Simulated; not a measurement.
# SiNi2: field gradients as cell or settings change, part 3 of 4

More tests of how the quadrupolar parameters of SiNi2 respond to changes of cell, atoms or settings. The cell is an entry of the Crystallography Open Database (COD). Its positions were relaxed in an earlier run. Planned: ions relaxed at fixed cell; a check of grid; functional r2SCAN at the relaxed positions; a check of hubbard with ecutwfc.

DFT, PBE, plane-wave PAW, default files, scalar-relativistic, as far as a step names no other. Earlier steps stand in the parts before.

### 4 Functional r2SCAN at the relaxed positions

input.yaml reads:

```yaml
crystal:
  lattice:
    - [3.8050014457, 0.0, 0.0]
    - [-1.9025007228, 3.2952279134, 0.0]
    - [0.0, 0.0, 4.89]
  atoms:
    - { symbol: Si, position: [0.3333333333, 0.6666666667, 0.75] }
    - { symbol: Si, position: [0.6666666667, 0.3333333333, 0.25] }
    - { symbol: Ni, position: [0.0, 0.0, 0.0], spin: 1.5 }
    - { symbol: Ni, position: [0.0, 0.0, 0.5], spin: 1.5 }
    - { symbol: Ni, position: [0.3333333333, 0.6666666667, 0.25], spin: 1.5 }
    - { symbol: Ni, position: [0.6666666667, 0.3333333333, 0.75], spin: 1.5 }
magnetization:
  spin_polarized: true
kpoints:
  mp_grid: { grid: [14, 14, 10] }
scf:
  occupations: { method: fermi_dirac, width: 0.05 }
hamiltonian:
  xc: r2scan
  pseudopotentials: { kind: paw }
output:
  forces: true
  stress: true
  populations: true
  efg: { quadrupole_moments_barn: { Ni: 0.162 }, contact_densities: true }
```

Command:

```bash
> dft run input.yaml --threads 1 --pin off --max-ram 3072MiB --backend cpu --events-out ev --progress --plain --runs-dir out
```

What it wrote:

```text
Warning: RAYON_NUM_THREADS=1 ignored (pool sized by the plan → 1); use --threads N
Engine: dft, x86_64-unknown-linux-gnu
Pseudopotentials: kind: paw
Pseudopotential: Si, paw, valence charge 4, recommended cutoff 500 eV (meta_gga), Si.paw
Pseudopotential: Ni, paw, valence charge 18, recommended cutoff 500 eV (meta_gga), Ni.paw
Functional definition: r2SCAN
  parameter k0 = 0.174
  parameter k1 = 0.065
  parameter a1 = 4.9479
  exchange = r2scan_x(k0 = k0, k1 = k1, a1 = a1)
  correlation = r2scan_c
Crystal: 6 atoms, lattice volume = 61.313 Å³
Basis set: ecut = 500 eV, 1559 PW (Γ), exchange–correlation on 120×120×144 points (64 copies of the dense FFT grid, shifted against one another)
Bands: 52, of which v1, the nominal top of the filled ones, is band 40 counted from 1 (39 counted from 0)
Symmetry: 24 space group operations
Space group: P63/mmc (ITA 194), of the structure as read, at distance tolerance 3.9e-5 Å
Magnetic group: BNS 194.263 (UNI 1493), of the structure as read, at distance tolerance 3.9e-5 Å
k-points: 144 of 1960
Non-local potential: Si, projectors of the file, l = 0: 2, l = 1: 2, l = 2: 2
Non-local potential: Ni, projectors of the file, l = 0: 3, l = 1: 2, l = 2: 3, l = 3: 1
PAW form: soft (Blöchl's): semilocal exchange-correlation on the pseudo side does not see the compensation charge
PAW frozen core: Si, regenerated for the run's functional (the file was generated under x = pbe(κ = 0.804, μ = 0.2195149727645171), c = pbe(β = 0.06672455060314922))
PAW frozen core: Ni, regenerated for the run's functional (the file was generated under x = pbe(κ = 0.804, μ = 0.2195149727645171), c = pbe(β = 0.06672455060314922))
PAW one-centre angular grid: Si, 302 points (default); XC on 160 Gauss nodes
PAW one-centre angular grid: Ni, 590 points (default); XC on 160 Gauss nodes
Initial density: superposition of atomic densities (chi_scale 0.1, normalization cell)
Starting moments: Σ|m| = 6 μB on 4 of 6 sites
Initial wavefunctions: pseudopotential atomic-orbital guess
Functional: x = r2scan, c = r2scan; τ floored in thin density (d = 2e-4 eV/Å³)
iter 1 solved again at ethr=2.79e-3 eV; its pass at ethr=3.10e-3 eV (dr2=2.23e0 eV) is discarded
SCF iter   1: F=—  HF=-24653.652600 eV  |F-HF|=—  |Δ(HF+E_count)|=         —  Δρ=9.11e-2 (↑9.11e-2 ↓5.09e-2)  dr2=1.68e0  dr2_τ=6.09e-2  dr2_m=2.44e0  M=2.844 μB ∫|m|=3.910 μB  β_m=0.57  ethr=2.79e-3  ⟨swp⟩=3.5  Hψ=86196  notcnv=0
Mixer restart at iter 1: flushing history
preconditioner: auto → Kerker (q_TF=auto, 2.852 Å⁻¹)  [metal: Δε(μ)=0.003 eV  Ē_g=9.777 eV  σ=0.050 eV  W_gap=0.01  n_scr=22 (ndim 8)  ℏωp=32.9 eV  f_vac=0.000  D(μ)=2.97/eV (n_scr^D=22)]
spin=Collinear: Kerker preconditioning applied to the charge; magnetization (m = ρ↑ − ρ↓) channel mixes plain (no charge-response kernel on spin).
SCF iter   2: F=—  HF=-24653.522777 eV  |F-HF|=—  |Δ(HF+E_count)|=   1.30e-1  Δρ=4.79e-2 (↑3.03e-2 ↓4.79e-2)  dr2=5.13e-1  dr2_τ=8.09e-3  dr2_m=7.27e-1  M=2.511 μB ∫|m|=3.589 μB  β_m=0.76  ethr=2.10e-3  ⟨swp⟩=4.5  Hψ=30508  notcnv=0  defer=593  κ⁻¹=1.0e0(r=1)
SCF iter   3: F=—  HF=-24656.293972 eV  |F-HF|=—  |Δ(HF+E_count)|=    2.77e0  Δρ=3.90e-2 (↑1.29e-2 ↓3.90e-2)  dr2=7.93e-1  dr2_τ=2.52e-3  dr2_m=2.52e-1  M=2.118 μB ∫|m|=3.202 μB  β_m=1.00  ethr=6.42e-4  ⟨swp⟩=2.8  Hψ=27721  notcnv=0  defer=1191  κ⁻¹=2.0e-2(r=2)
SCF iter   4: F=—  HF=-24659.943159 eV  |F-HF|=—  |Δ(HF+E_count)|=    3.65e0  Δρ=1.52e-2 (↑8.66e-3 ↓1.52e-2)  dr2=4.23e-1  dr2_τ=1.01e-3  dr2_m=1.37e-2  M=1.511 μB ∫|m|=2.356 μB  β_m=1.00  ethr=6.42e-4  ⟨swp⟩=3.0  Hψ=30558  notcnv=0  defer=1181  κ⁻¹=9.1e-3(r=3)
SCF iter   5: F=—  HF=-24661.236930 eV  |F-HF|=—  |Δ(HF+E_count)|=    1.29e0  Δρ=1.40e-2 (↑6.66e-3 ↓1.40e-2)  dr2=3.01e-1  dr2_τ=2.92e-4  dr2_m=1.74e-2  M=1.196 μB ∫|m|=1.759 μB  β_m=1.00  ethr=5.28e-4  ⟨swp⟩=2.8  Hψ=22735  notcnv=0  defer=1275  κ⁻¹=6.7e-3(r=4)
SCF iter   6: F=—  HF=-24661.607500 eV  |F-HF|=—  |Δ(HF+E_count)|=   3.71e-1  Δρ=9.24e-3 (↑9.24e-3 ↓7.95e-3)  dr2=5.15e-2  dr2_τ=4.17e-4  dr2_m=4.98e-3  M=0.442 μB ∫|m|=0.579 μB  β_m=1.00  ethr=3.77e-4  ⟨swp⟩=3.0  Hψ=30050  notcnv=0  defer=1275  κ⁻¹=2.0e-3(r=5)
SCF iter   7: F=—  HF=-24661.860638 eV  |F-HF|=—  |Δ(HF+E_count)|=         —  Δρ=8.12e-3 (↑8.12e-3 ↓5.88e-3)  dr2=3.72e-2  dr2_τ=1.65e-4  dr2_m=8.30e-3  M=0.266 μB ∫|m|=0.342 μB  β_m=1.00  ethr=6.44e-5  ⟨swp⟩=3.0  Hψ=31677  notcnv=0  defer=1350
Mixer restart at iter 7: flushing history
SCF iter   8: F=—  HF=-24661.950282 eV  |F-HF|=—  |Δ(HF+E_count)|=   8.96e-2  Δρ=6.72e-3 (↑6.72e-3 ↓4.87e-3)  dr2=4.09e-2  dr2_τ=1.36e-4  dr2_m=1.13e-3  M=0.241 μB ∫|m|=0.307 μB  β_m=1.00  ethr=4.65e-5  ⟨swp⟩=2.3  Hψ=20042  notcnv=0  defer=1350  κ⁻¹=1.0e0(r=1)
SCF iter   9: F=—  HF=-24662.002759 eV  |F-HF|=—  |Δ(HF+E_count)|=   5.25e-2  Δρ=5.80e-3 (↑5.80e-3 ↓4.04e-3)  dr2=3.29e-2  dr2_τ=1.17e-4  dr2_m=9.13e-4  M=0.221 μB ∫|m|=0.281 μB  β_m=1.00  ethr=4.65e-5  ⟨swp⟩=2.0  Hψ=16972  notcnv=0  defer=1350  κ⁻¹=1.1e-1(r=2)
SCF iter  10: F=—  HF=-24662.086341 eV  |F-HF|=—  |Δ(HF+E_count)|=   8.36e-2  Δρ=2.46e-3 (↑2.46e-3 ↓1.86e-3)  dr2=6.12e-3  dr2_τ=2.04e-5  dr2_m=8.10e-4  M=0.090 μB ∫|m|=0.117 μB  β_m=1.00  ethr=4.11e-5  ⟨swp⟩=2.8  Hψ=29367  notcnv=0  defer=1350  κ⁻¹=3.7e-3(r=3)
SCF iter  11: F=—  HF=-24662.089388 eV  |F-HF|=—  |Δ(HF+E_count)|=   3.05e-3  Δρ=1.25e-3 (↑1.25e-3 ↓1.07e-3)  dr2=2.03e-3  dr2_τ=8.88e-6  dr2_m=1.91e-4  M=0.092 μB ∫|m|=0.117 μB  β_m=1.00  ethr=7.65e-6  ⟨swp⟩=2.1  Hψ=22573  notcnv=0  defer=1350  κ⁻¹=3.1e-3(r=4)
SCF iter  12: F=—  HF=-24662.090734 eV  |F-HF|=—  |Δ(HF+E_count)|=   1.35e-3  Δρ=3.87e-4 (↑2.75e-4 ↓3.87e-4)  dr2=7.01e-5  dr2_τ=4.23e-7  dr2_m=3.57e-5  M=0.083 μB ∫|m|=0.105 μB  β_m=1.00  ethr=2.53e-6  ⟨swp⟩=2.0  Hψ=28602  notcnv=0  defer=1350  κ⁻¹=4.6e-4(r=5)
SCF iter  13: F=—  HF=-24662.092354 eV  |F-HF|=—  |Δ(HF+E_count)|=   1.62e-3  Δρ=4.92e-4 (↑3.75e-4 ↓4.92e-4)  dr2=4.00e-5  dr2_τ=3.16e-7  dr2_m=8.95e-5  M=0.071 μB ∫|m|=0.090 μB  β_m=1.00  ethr=8.77e-8  ⟨swp⟩=2.3  Hψ=26617  notcnv=0  defer=1350  κ⁻¹=9.7e-5(r=6)
SCF iter  14: F=—  HF=-24662.092929 eV  |F-HF|=—  |Δ(HF+E_count)|=   5.75e-4  Δρ=3.97e-4 (↑2.55e-4 ↓3.97e-4)  dr2=2.93e-5  dr2_τ=1.72e-7  dr2_m=5.06e-5  M=0.061 μB ∫|m|=0.077 μB  β_m=1.00  ethr=5.01e-8  ⟨swp⟩=2.0  Hψ=25922  notcnv=0  defer=1350  κ⁻¹=5.2e-5(r=7)
SCF iter  15: F=—  HF=-24662.094465 eV  |F-HF|=—  |Δ(HF+E_count)|=   1.54e-3  Δρ=2.12e-4 (↑6.80e-5 ↓2.12e-4)  dr2=1.07e-5  dr2_τ=4.99e-8  dr2_m=9.68e-6  M=0.024 μB ∫|m|=0.031 μB  β_m=1.00  ethr=3.66e-8  ⟨swp⟩=3.0  Hψ=32709  notcnv=0  defer=1350  κ⁻¹=5.5e-6(r=8)
SCF iter  16: F=—  HF=-24662.094597 eV  |F-HF|=—  |Δ(HF+E_count)|=   1.32e-4  Δρ=1.18e-4 (↑5.68e-5 ↓1.18e-4)  dr2=3.88e-6  dr2_τ=2.21e-8  dr2_m=3.46e-6  M=0.017 μB ∫|m|=0.021 μB  β_m=1.00  ethr=1.34e-8  ⟨swp⟩=2.0  Hψ=26434  notcnv=0  defer=1350  κ⁻¹=4.0e-6(r=8)
SCF iter  17: F=—  HF=-24662.094706 eV  |F-HF|=—  |Δ(HF+E_count)|=   1.09e-4  Δρ=7.65e-5 (↑5.01e-5 ↓7.65e-5)  dr2=9.34e-7  dr2_τ=5.96e-9  dr2_m=1.91e-6  M=0.009 μB ∫|m|=0.011 μB  β_m=1.00  ethr=4.85e-9  ⟨swp⟩=2.6  Hψ=27782  notcnv=0  defer=1350  κ⁻¹=1.5e-6(r=8)
SCF iter  18: F=—  HF=-24662.094720 eV  |F-HF|=—  |Δ(HF+E_count)|=   1.45e-5  Δρ=5.53e-5 (↑4.22e-5 ↓5.53e-5)  dr2=7.73e-7  dr2_τ=3.36e-9  dr2_m=9.78e-7  M=0.007 μB ∫|m|=0.008 μB  β_m=1.00  ethr=1.17e-9  ⟨swp⟩=2.2  Hψ=26395  notcnv=0  defer=1350  κ⁻¹=5.5e-6(r=8)
SCF iter  19: F=—  HF=-24662.094731 eV  |F-HF|=—  |Δ(HF+E_count)|=   1.10e-5  Δρ=3.18e-5 (↑3.18e-5 ↓2.40e-5)  dr2=5.25e-8  dr2_τ=7.32e-10  dr2_m=4.28e-7  M=0.005 μB ∫|m|=0.006 μB  β_m=1.00  ethr=9.67e-10  ⟨swp⟩=2.2  Hψ=26336  notcnv=0  defer=1350  κ⁻¹=1.1e-6(r=8)
SCF iter  20: F=—  HF=-24662.094733 eV  |F-HF|=—  |Δ(HF+E_count)|=   1.54e-6  Δρ=2.95e-5 (↑2.95e-5 ↓2.17e-5)  dr2=7.24e-8  dr2_τ=6.26e-10  dr2_m=3.55e-7  M=0.004 μB ∫|m|=0.005 μB  β_m=1.00  ethr=6.57e-11  ⟨swp⟩=2.0  Hψ=26066  notcnv=0  defer=1350  κ⁻¹=6.2e-6(r=8)
SCF iter  21: F=—  HF=-24662.094733 eV  |F-HF|=—  |Δ(HF+E_count)|=   2.73e-7  Δρ=2.70e-5 (↑2.70e-5 ↓2.26e-5)  dr2=1.20e-8  dr2_τ=5.83e-10  dr2_m=3.43e-7  M=0.004 μB ∫|m|=0.005 μB  β_m=1.00  ethr=6.57e-11  ⟨swp⟩=1.8  Hψ=19409  notcnv=0  defer=1350  κ⁻¹=8.1e-6(r=8)
SCF iter  22: F=—  HF=-24662.094740 eV  |F-HF|=—  |Δ(HF+E_count)|=   6.90e-6  Δρ=1.09e-5 (↑1.09e-5 ↓7.16e-6)  dr2=1.93e-8  dr2_τ=1.65e-10  dr2_m=3.47e-8  M=0.001 μB ∫|m|=0.002 μB  β_m=1.00  ethr=1.50e-11  ⟨swp⟩=3.9  Hψ=42014  notcnv=0  defer=1350  κ⁻¹=1.0e-6(r=8)
SCF iter  23: F=—  HF=-24662.094741 eV  |F-HF|=—  |Δ(HF+E_count)|=   6.82e-7  Δρ=8.88e-6 (↑8.88e-6 ↓3.29e-6)  dr2=5.54e-8  dr2_τ=1.17e-10  dr2_m=8.40e-9  M=-0.001 μB ∫|m|=0.001 μB  β_m=1.00  ethr=1.50e-11  ⟨swp⟩=3.2  Hψ=37658  notcnv=0  defer=1350  κ⁻¹=2.5e-6(r=8)
SCF iter  24: F=—  HF=-24662.094741 eV  |F-HF|=—  |Δ(HF+E_count)|=   1.14e-7  Δρ=2.29e-6 (↑2.00e-6 ↓2.29e-6)  dr2=8.02e-9  dr2_τ=8.12e-12  dr2_m=6.90e-11  M=0.000 μB ∫|m|=0.000 μB  β_m=1.00  ethr=1.50e-11  ⟨swp⟩=2.9  Hψ=28658  notcnv=0  defer=1350  κ⁻¹=4.9e-6(r=8)
SCF iter  25: F=—  HF=-24662.094741 eV  |F-HF|=—  |Δ(HF+E_count)|=   3.01e-9  Δρ=2.32e-6 (↑2.04e-6 ↓2.32e-6)  dr2=8.10e-9  dr2_τ=1.14e-11  dr2_m=1.53e-10  M=-0.000 μB ∫|m|=0.000 μB  β_m=1.00  ethr=1.00e-11  ⟨swp⟩=8.5  Hψ=67403  notcnv=0  κ⁻¹=1.4e-5(r=8)
SCF iter  26: F=—  HF=-24662.094741 eV  |F-HF|=—  |Δ(HF+E_count)|=   1.85e-9  Δρ=1.55e-6 (↑1.25e-6 ↓1.55e-6)  dr2=2.81e-9  dr2_τ=6.93e-12  dr2_m=1.53e-10  M=-0.000 μB ∫|m|=0.000 μB  β_m=1.00  ethr=1.00e-11  ⟨swp⟩=2.9  Hψ=30985  notcnv=0  κ⁻¹=8.3e-6(r=8)
SCF iter  27: F=—  HF=-24662.094741 eV  |F-HF|=—  |Δ(HF+E_count)|=   2.97e-9  Δρ=1.03e-6 (↑1.03e-6 ↓7.28e-7)  dr2=4.30e-10  dr2_τ=3.31e-12  dr2_m=3.12e-10  M=0.000 μB ∫|m|=0.000 μB  β_m=1.00  ethr=3.51e-12  ⟨swp⟩=4.0  Hψ=48992  notcnv=0  κ⁻¹=2.8e-6(r=8)
SCF iter  28: F=-24662.094741 eV  HF=-24662.094741 eV  |F-HF|=4.00e-11  |Δ(HF+E_count)|=   7.14e-9  Δρ=3.23e-7 (↑1.55e-7 ↓3.23e-7)  dr2=9.20e-11  dr2_τ=2.64e-13  dr2_m=5.56e-12  M=-0.000 μB ∫|m|=0.000 μB  ethr=1.00e-12  ⟨swp⟩=4.0  Hψ=47504  notcnv=0
SCF 1 converged in 28 iterations: F = -24662.094741 eV  dr2 = 9.20e-11
WARN: the starting moments were not kept: the SCF closed with an absolute magnetisation of 2.7e-5 μB, where they sum to 6 μB in size (4 sites). That is at most 0.1 of that sum. Measured as dr2_m measures the in/out step, that magnetisation stands 6.6e-10 eV from none, at or under the dr2_threshold of 1.0e-7 eV: it is no larger than a step whose dr2_m would equal this threshold. The system may hold no moment; this SCF shows only that its start led to no more than that. To try another start: raise the starting moments (crystal.atoms[].spin, magnetization.per_species, magnetization.initial_magnetization, or on a non-collinear deck that types none of these the spinor_matrix: blocks that start its atoms; where the total moment is fixed, keep their sum and leave initial_magnetization as it is; typed ones take the place of any that the run laid by itself, positive ones on a crystal's lanthanoids without a Hubbard term where scf.initial_density.shell_occupations: [] is typed) or, if the notice of its spin-set hold's release reads "site moments contracting" or "site moments show no strong build", lengthen the hold (scf.mixing.spin_hold: { on: { confirm: 4 } }). Each may lead to a state that holds a moment. A second SCF, from the converged charge density, with the starting moments and any scf.initial_density.shell_occupations laid on it anew, would have followed, and was not run: the deck does not ask for one (magnetization.retry_lost_moments is false, the default). To let it run, set magnetization.retry_lost_moments: true and run the deck again, where that key's refused combinations let it; where memory then withholds it, that run's warning says so.
this state was not tested for a lower state beside it, because the mixer in use, unlike msr1, does not test its closes by its own steps (another_mixer; see scf.mixing.algorithm and scf.lower_state_search)
SCF converged after 28 iterations
Magnetization: -0.0000 μB (40.0000 up, 40.0000 down)
Absolute magnetization: 0.0000 μB (∫|ρ↑−ρ↓|, with the PAW one-centre terms)
Spin contamination: 0.0000 ħ² per cell (⟨S²⟩ above its minimum at these occupations)
Per-site moments (μB) at R_I (Å): [(-2.1600699115376888e-7, 0.9061876761867482), (-2.160069914907863e-7, 0.9061876761867482), (-9.849013008561493e-6, 1.0085625), (-9.849013008398371e-6, 1.0085625), (-2.0880335526866425e-6, 0.9061876761867482), (-2.0880335524238476e-6, 0.9061876761867482)]
Free energy (F): -24662.094741 eV
Harris-Foulkes:  -24662.094741 eV  (|F-HF|=4.00e-11)
Internal energy: -24662.068220 eV  (E = F + TS)
E sigma→0 (E₀):  -24662.081481 eV
Entropy (-TS):   -0.026521 eV (-4.420 meV/atom)
Fermi energy:    18.459068 eV
--- Per-component energies (eV) ---
  E_band       = -1145.321785
  E_kinetic    = 1236.402825
  E_local      = -15573.517720  (includes V_loc(G=0)·N_el)
  E_nonlocal   = 2616.914160
  E_hartree    = 6691.429864
  E_xc         = -427.520511
  E_vxc        = -583.056617  (∫ρ·V_xc dr)
  E_paw        = -7625.327766  (= ΣΔE_a)
  E_vpaw       = -2265.340360  (= ΣTr[D̂ρ^β])
  E_aug_tail   = 0.000892  (compensation charges beyond the density's cutoff)
  E_vtau       = 40.416054  (kinetic-family band-sum trace: ∫τ·v_τ [+ j·A + Jᵃ·Aᵃ] dr)
  E_ewald      = -11579.096823
  E_core_change = -1.353140  (= ΣΔE_core)
  E_smearing   = -0.026521  (= −TS)
  E_closure    = -0.000000  (closes the sum)
  Σ components = -24662.094741   (vs F -24662.094741, Δ=0.00e0)
--- Forces (eV/Å), atoms counted from 1 ---
  atom   1  Si     0.00000000    -0.00000000     0.00000000
  atom   2  Si    -0.00000000     0.00000000    -0.00000000
  atom   3  Ni     0.00000000     0.00000000    -0.00000000
  atom   4  Ni     0.00000000     0.00000000     0.00000000
  atom   5  Ni     0.00000000    -0.00000000     0.00000000
  atom   6  Ni    -0.00000000     0.00000000    -0.00000000
  max |Σ_I F_I| component: 3.24e-17 eV/Å
--- Stress (GPa, compression-positive) ---
       12.223423      -0.000000       0.000000
       -0.000000      12.223423      -0.000000
        0.000000      -0.000000       7.520379
  P = ⅓ Tr σ = 10.6557 GPa (106.557 kbar)
--- PAW observables at the nuclei: V_zz in 10²¹ V/m², potentials from the cell's mean, atoms counted from 1 ---
  atom   1  Si V_zz =    +4.043318   η = 0.0000   by run symmetry: allowed
            electrostatic potential = -1368.760564 V   contact ρ = 12786.791501 e/Å³   contact ρ_s (e/Å³): all electrons -0.000006, valence -0.000006
  atom   2  Si V_zz =    +4.043318   η = 0.0000   by run symmetry: allowed
            electrostatic potential = -1368.760564 V   contact ρ = 12786.791501 e/Å³   contact ρ_s (e/Å³): all electrons -0.000006, valence -0.000006
  atom   3  Ni V_zz =    -1.753996   η = 0.0000   by run symmetry: allowed   C_q = -6.8707 MHz
            electrostatic potential = -3577.235867 V   contact ρ = 130275.302808 e/Å³   contact ρ_s (e/Å³): all electrons +0.000095, valence +0.000063
  atom   4  Ni V_zz =    -1.753996   η = 0.0000   by run symmetry: allowed   C_q = -6.8707 MHz
            electrostatic potential = -3577.235867 V   contact ρ = 130275.302808 e/Å³   contact ρ_s (e/Å³): all electrons +0.000095, valence +0.000063
  atom   5  Ni V_zz =    +1.473132   η = 0.0000   by run symmetry: allowed   C_q = +5.7705 MHz
            electrostatic potential = -3577.072076 V   contact ρ = 130284.294397 e/Å³   contact ρ_s (e/Å³): all electrons +0.000036, valence +0.000030
  atom   6  Ni V_zz =    +1.473132   η = 0.0000   by run symmetry: allowed   C_q = +5.7705 MHz
            electrostatic potential = -3577.072076 V   contact ρ = 130284.294397 e/Å³   contact ρ_s (e/Å³): all electrons +0.000036, valence +0.000030
--- Band table (eV; the first three rows and the last of 288) ---
  k-point 0 ↑: bands = ["-88.8559", "-88.8545", "-88.5897", "-88.5757", "-47.8582", "-47.8582", "-47.8525", "-47.8525", "-47.7074", "-47.7026", "-47.6084", "-47.5105", "-47.5105", "-47.5041", "-47.5041", "-47.4578", "4.6741", "9.5685", "11.1897", "12.7280", "12.7280", "14.0436", "14.0436", "14.1448", "14.2200", "14.2200", "14.8807", "14.8807", "16.2059", "16.2059", "16.4361", "16.9171", "16.9171", "16.9450", "16.9450", "17.1226", "17.7832", "17.7832", "18.5479", "21.4225", "21.4225", "21.6360", "21.6360", "21.8512", "22.1640", "23.1730", "23.1730", "25.1250", "27.3845", "27.3845", "28.3971", "28.3971"]
  k-point 1 ↑: bands = ["-88.8559", "-88.8545", "-88.5893", "-88.5760", "-47.8580", "-47.8580", "-47.8526", "-47.8526", "-47.7074", "-47.7028", "-47.6046", "-47.5104", "-47.5104", "-47.5043", "-47.5043", "-47.4614", "4.7398", "9.1777", "11.5387", "12.7425", "12.7425", "13.8893", "13.8893", "14.1546", "14.3587", "14.3587", "14.8769", "14.8769", "16.2490", "16.2490", "16.4146", "16.9145", "16.9145", "16.9449", "16.9449", "17.1440", "17.7481", "17.7481", "18.6544", "21.4918", "21.4918", "21.6524", "21.6524", "21.8487", "22.0757", "23.0898", "23.0898", "25.2107", "26.6477", "26.6477", "28.8938", "28.8938"]
  k-point 2 ↑: bands = ["-88.8557", "-88.8546", "-88.5883", "-88.5770", "-47.8576", "-47.8576", "-47.8530", "-47.8530", "-47.7073", "-47.7033", "-47.5937", "-47.5099", "-47.5099", "-47.5047", "-47.5047", "-47.4720", "4.9357", "8.4378", "12.1582", "12.7864", "12.7864", "13.6711", "13.6711", "14.1662", "14.5300", "14.5300", "14.8677", "14.8677", "16.3671", "16.3703", "16.3703", "16.9081", "16.9081", "16.9447", "16.9447", "17.1310", "17.6461", "17.6461", "19.0420", "21.6978", "21.6978", "21.7030", "21.7030", "21.8535", "21.8680", "22.8792", "22.8792", "25.3605", "25.6469", "25.6469", "28.7279", "28.7478"]
  k-point 143 ↓: bands = ["-88.8547", "-88.8547", "-88.5831", "-88.5831", "-47.8595", "-47.8595", "-47.8563", "-47.8563", "-47.7102", "-47.7102", "-47.5300", "-47.5300", "-47.5120", "-47.5120", "-47.4980", "-47.4980", "8.9191", "8.9191", "11.0102", "11.0102", "12.0750", "12.0750", "14.1119", "14.1119", "14.9235", "14.9235", "15.3099", "15.3099", "15.6670", "15.6670", "15.9309", "15.9309", "16.6115", "16.6115", "16.9418", "16.9418", "16.9485", "16.9485", "17.2629", "17.2629", "18.2844", "18.2844", "24.3772", "24.3772", "25.1520", "25.1520", "26.8633", "26.8633", "27.6906", "27.6906", "28.3745", "28.3745"]
--- Löwdin populations: 6 sites ---
  site symbol       q [e]    m [muB]
     0     Si      4.4096    -0.0000
     1     Si      4.4096    -0.0000
     2     Ni     17.5527    -0.0000
     3     Ni     17.5527    -0.0000
     4     Ni     17.5954    -0.0000
     5     Ni     17.5954    -0.0000
  spilling = 0.011059 (of n_electrons = 80.000000)
```

It took 3.2 min on 1 thread of Intel Xeon 6975P-C (Granite Rapids), shared host; peak memory 1.2 GiB.

The run ends with no gap over 0.1 eV on the mesh, largest force 0.000 eV/Å, pressure 10.7 GPa.

Beside the values of step 2 (V_zz in 10²¹ V/m²):

| site | atoms | V_zz, PBE relaxed | V_zz, r2SCAN | η, PBE relaxed | η, r2SCAN |
| --- | --- | --- | --- | --- | --- |
| Si | 1, 2 | 4.07 | 4.04 | 0.00 | 0.00 |
| Ni3 | 3, 4 | -1.44 | -1.75 | 0.00 | 0.00 |
| Ni5 | 5, 6 | 1.36 | 1.47 | 0.00 | 0.00 |

The sizes of the gradients above 0.15 moved by 8 % in the median, 21 % at the site that moves most (small gradients counted from 0.15; Ni3, -1.44 to -1.75). The cutoff follows the datasets, from 420 to 500 eV.

[end of part 3 of 4]
